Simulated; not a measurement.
**(H2Al-mu-Br)2 (Al2H4Br2): one molecule under many settings**

Aim: run (H2Al-mu-Br)2 (Al2H4Br2) under a spread of inputs, and see what each costs and gives.

Method: the settings change from run to run; program: unnamed code, Gaussian basis.

## Step 1: The relaxed structure

The geometry comes from an earlier relaxation with PBE0-D4/def2-SVP; it is a stationary point, not always the lowest conformer.

8 atoms, charge 0, spin multiplicity 1.

Atoms are counted from 1 here; the program's logs count them from 0.

Bond lengths: Al1–H2 1.577 Å, Al1–H3 1.577 Å, Al1–Br4 2.473 Å, Al1–Br8 2.473 Å, Br4–Al5 2.473 Å, Al5–H6 1.577 Å, Al5–H7 1.577 Å, Al5–Br8 2.473 Å. Angles: H2–Al1–H3 127.8°, H2–Al1–Br4 107.7°, H2–Al1–Br8 107.7°, H3–Al1–Br4 107.7°, H3–Al1–Br8 107.7°, Br4–Al1–Br8 92.5°, Al1–Br4–Al5 87.5°, Br4–Al5–H6 107.7°, Br4–Al5–H7 107.7°, Br4–Al5–Br8 92.5°, H6–Al5–H7 127.8°, H6–Al5–Br8 107.7°, H7–Al5–Br8 107.7°, Al1–Br8–Al5 87.5°.

## Step 2: PBE/ANO-RCC-VTZP

Set apart from the defaults: D3(BJ) with three-body dispersion.

in.yaml reads:

```yaml
crystal:
  periodic: [false, false, false]
  atoms:
    - {symbol: Al, position_ang: [-0.862712, -0.515592, 1.382872]}
    - {symbol: H, position_ang: [-1.335941, -2.020291, 1.382212]}
    - {symbol: H, position_ang: [-1.090293, 0.568452, 2.505868]}
    - {symbol: Br, position_ang: [1.535085, -0.480775, 0.778398]}
    - {symbol: Al, position_ang: [0.862689, 0.515392, -1.382965]}
    - {symbol: H, position_ang: [1.087911, -0.571971, -2.503224]}
    - {symbol: H, position_ang: [1.337922, 2.019454, -1.386733]}
    - {symbol: Br, position_ang: [-1.534651, 0.485331, -0.776429]}
basis:
  gaussian: {orbitals: ANO-RCC-VTZP}
hamiltonian: {xc: {name: PBE}, dispersion: d3bjatm}
scf: {omitted_lower_state_checks: [starts]}
```

Launch:

```bash
$ dft run in.yaml --threads 4 --pin off --events-out ev --progress --plain --max-ram 3916MiB
```

What it wrote:

```text
Functional definition: PBE
  name "PBE"
  cite "Perdew, Burke & Ernzerhof, Phys. Rev. Lett. 77, 3865 (1996) doi:10.1103/PhysRevLett.77.3865"
  parent pbe
  parameter kappa = 0.804
  parameter beta = 0.06672455060314922
  exchange = pbe_x(kappa = kappa, mu = beta*pi^2/3)
  correlation = pbe_c(beta = beta)
these checks for a lower state are left out or cut short: starts
1794 factors; their error is unknown
mean field evaluation 1: about -155100.0956 eV, gradient 2.3e1 eV
mean field evaluation 2: about -155101.0109 eV, gradient 1.6e1 eV
mean field evaluation 4: about -155102.0161 eV, gradient 1.0e0 eV
mean field evaluation 8: about -155102.0191 eV, gradient 1.3e-2 eV
mean field -155101.95263222 eV, -5699.8916273545 hartree, gradient 4.3e-5 eV, S^2 0.000000; 0 other end points of the search recorded, 0 dependent functions left out
reference -155101.95269703 eV, -5699.8916297363 hartree; 50, 50 occupied and 160, 160 virtual orbitals, 1794 factors
Total energy: -155102.19392111 eV, -5699.9004945578 hartree
Relativity: scalar
Checks for a lower state left out: starts
```

Wall time 5.5 s (4 threads of Arm Neoverse V2, shared host).

## Step 3: RPBE/def2-SVP

Set apart from the defaults: D3(BJ) with three-body dispersion, relativity set to none.

in.yaml, as its differences from that of step 2:

```diff
@@ -12,4 +12,5 @@
 basis:
-  gaussian: {orbitals: ANO-RCC-VTZP}
-hamiltonian: {xc: {name: PBE}, dispersion: d3bjatm}
+  gaussian: {orbitals: def2-SVP}
+hamiltonian: {xc: {name: RPBE}, dispersion: d3bjatm, pseudopotentials: {relativity: none}}
 scf: {omitted_lower_state_checks: [starts]}
+output: {forces: true}
```

Same command.

What it wrote:

```text
Functional definition: RPBE
  name "RPBE"
  cite "Hammer, Hansen & Nørskov, Phys. Rev. B 59, 7413 (1999) doi:10.1103/PhysRevB.59.7413"
  cite "Perdew, Burke & Ernzerhof, Phys. Rev. Lett. 77, 3865 (1996) doi:10.1103/PhysRevLett.77.3865"
  parameter kappa = 0.804
  parameter beta = 0.06672455060314922
  exchange = rpbe_x(kappa = kappa, mu = beta*pi^2/3)
  correlation = pbe_c(beta = beta)
these checks for a lower state are left out or cut short: starts
1308 factors; their error is unknown
mean field evaluation 1: about -153322.7962 eV, gradient 2.1e1 eV
mean field evaluation 2: about -153323.6786 eV, gradient 1.4e1 eV
mean field evaluation 4: about -153324.4553 eV, gradient 6.3e-1 eV
mean field evaluation 8: about -153324.3192 eV, gradient 1.4e-1 eV
mean field -153324.31922882 eV, -5634.5648047030 hartree, gradient 5.4e-5 eV, S^2 0.000000; 0 other end points of the search recorded, 0 dependent functions left out
the calculation of the forces begins
reference -153324.31927437 eV, -5634.5648063768 hartree; 50, 50 occupied and 70, 70 virtual orbitals, 1308 factors
Total energy: -153326.25353835 eV, -5634.6358892670 hartree
Atom 0 at    -0.862712    -0.515592     1.382872 Å, force     0.172003     0.102919    -0.275418 eV/Å
Atom 1 at    -1.335941    -2.020291     1.382212 Å, force    -0.049430    -0.151870     0.003219 eV/Å
Atom 2 at    -1.090293     0.568452     2.505868 Å, force    -0.024844     0.107341     0.115679 eV/Å
Atom 3 at     1.535085    -0.480775     0.778398 Å, force    -0.059569     0.018687    -0.030159 eV/Å
Atom 4 at     0.862689     0.515392    -1.382965 Å, force    -0.171908    -0.102490     0.275672 eV/Å
Atom 5 at     1.087911    -0.571971    -2.503224 Å, force     0.024582    -0.107635    -0.115458 eV/Å
Atom 6 at     1.337922     2.019454    -1.386733 Å, force     0.049624     0.151812    -0.003624 eV/Å
Atom 7 at    -1.534651     0.485331    -0.776429 Å, force     0.059542    -0.018765     0.030088 eV/Å
Dipole moment:     0.000015     0.000253     0.000098 e Å
Checks for a lower state left out: starts
```

It took 1.2 s on 4 threads of Arm Neoverse V2, shared host.

Largest force 0.341 eV/Å, dipole 0.00 D.

## Step 4: PBEsol/def2-mTZVPP

in.yaml, as its differences from that of step 3:

```diff
@@ -12,5 +12,4 @@
 basis:
-  gaussian: {orbitals: def2-SVP}
-hamiltonian: {xc: {name: RPBE}, dispersion: d3bjatm, pseudopotentials: {relativity: none}}
+  gaussian: {orbitals: def2-mTZVPP}
+hamiltonian: {xc: {name: PBEsol}}
 scf: {omitted_lower_state_checks: [starts]}
-output: {forces: true}
```

Same command.

What it wrote:

```text
Functional definition: PBEsol
  name "PBEsol"
  cite "Perdew et al., Phys. Rev. Lett. 100, 136406 (2008) doi:10.1103/PhysRevLett.100.136406"
  cite "Perdew, Burke & Ernzerhof, Phys. Rev. Lett. 77, 3865 (1996) doi:10.1103/PhysRevLett.77.3865"
  parent pbesol
  exchange = pbesol_x
  correlation = pbesol_c
these checks for a lower state are left out or cut short: starts
1426 factors; their error is unknown
mean field evaluation 1: about -153207.5493 eV, gradient 2.2e1 eV
mean field evaluation 2: about -153208.2973 eV, gradient 1.3e1 eV
mean field evaluation 4: about -153208.7125 eV, gradient 6.9e-1 eV
mean field evaluation 8: about -153208.6445 eV, gradient 3.4e-2 eV
mean field -153208.64452462 eV, -5630.3138377308 hartree, gradient 5.6e-5 eV, S^2 0.000000; 0 other end points of the search recorded, 0 dependent functions left out
reference -153208.64457752 eV, -5630.3138396747 hartree; 50, 50 occupied and 86, 86 virtual orbitals, 1426 factors
Total energy: -153208.64457752 eV, -5630.3138396747 hartree
Checks for a lower state left out: starts
```

Run time: 1.1 s. Hardware: 4 threads of Arm Neoverse V2, shared host.

## Step 5: PBE0/def2-mTZVP

Options: multiplicity 3, D3(BJ) with three-body dispersion.

in.yaml, as its differences from that of step 4:

```diff
@@ -12,4 +12,5 @@
 basis:
-  gaussian: {orbitals: def2-mTZVPP}
-hamiltonian: {xc: {name: PBEsol}}
+  gaussian: {orbitals: def2-mTZVP}
+magnetization: {spin_polarized: true, initial_magnetization: 2}
+hamiltonian: {xc: {name: PBE0}, dispersion: d3bjatm}
 scf: {omitted_lower_state_checks: [starts]}
```

Same command.

What it wrote:

```text
Functional definition: PBE0
  name "PBE0"
  cite "Adamo & Barone, J. Chem. Phys. 110, 6158 (1999) doi:10.1063/1.478522"
  cite "Perdew, Burke & Ernzerhof, Phys. Rev. Lett. 77, 3865 (1996) doi:10.1103/PhysRevLett.77.3865"
  parent pbe
  parameter a = 0.25
  parameter kappa = 0.804
  parameter beta = 0.06672455060314922
  exchange = (1 - a)*pbe_x(kappa = kappa, mu = beta*pi^2/3) + a*exact_x
  correlation = pbe_c(beta = beta)
these checks for a lower state are left out or cut short: starts
1170 factors; integrals over basis functions are off by at most 7.3e-4 eV
mean field evaluation 1: about -153325.8266 eV, gradient 1.1e1 eV
mean field evaluation 2: about -153326.0072 eV, gradient 1.2e1 eV
mean field evaluation 4: about -153326.8344 eV, gradient 4.6e-1 eV
mean field evaluation 8: about -153326.9381 eV, gradient 1.8e-1 eV
mean field evaluation 16: about -153326.9385 eV, gradient 6.5e-4 eV
mean field -153326.93848087 eV, -5634.6610604404 hartree, gradient 8.7e-6 eV, S^2 2.005619; 0 other end points of the search recorded, 0 dependent functions left out
reference -153326.93852180 eV, -5634.6610619443 hartree; 51, 49 occupied and 77, 79 virtual orbitals, 1170 factors
Total energy: -153327.17279669 eV, -5634.6696713879 hartree
Checks for a lower state left out: starts
```

It took 5.5 s on 4 threads of Arm Neoverse V2, shared host; peak memory 0.57 GiB.

⟨S²⟩ 2.006.

## Step 6: All runs side by side

```
             level  charge  multiplicity  geometry  functions  energy (eV)   time
  PBE/ANO-RCC-VTZP       0             1   relaxed        210  -155102.194  5.5 s
     RPBE/def2-SVP       0             1   relaxed        120  -153326.254  1.2 s
PBEsol/def2-mTZVPP       0             1   relaxed        136  -153208.645  1.1 s
   PBE0/def2-mTZVP       0             3   relaxed        128  -153327.173  5.5 s
```

## Step 7: Outcome

| quantity | value |
| --- | --- |
| runs | 4 |
| quickest | PBEsol/def2-mTZVPP, 1.1 s |
| slowest | PBE/ANO-RCC-VTZP, 5.5 s |
| spread of total energies, same state and geometry | 1893.5 eV |

In words: Run time spans a factor of 5, from PBEsol/def2-mTZVPP to PBE/ANO-RCC-VTZP. The jobs differ in tasks and options as well as level. The totals spread over 1894 eV; they can't be compared across methods or bases. Some of these runs are scalar-relativistic and others not, which shifts the totals of all-electron atoms past neon by several eV an atom and more; core potentials, where a basis has them, take the core out of the total altogether. At the PBE0-D4/def2-SVP geometry and in the same state, the sound runs without point charges leave forces up to 0.34 eV/Å (RPBE/def2-SVP).
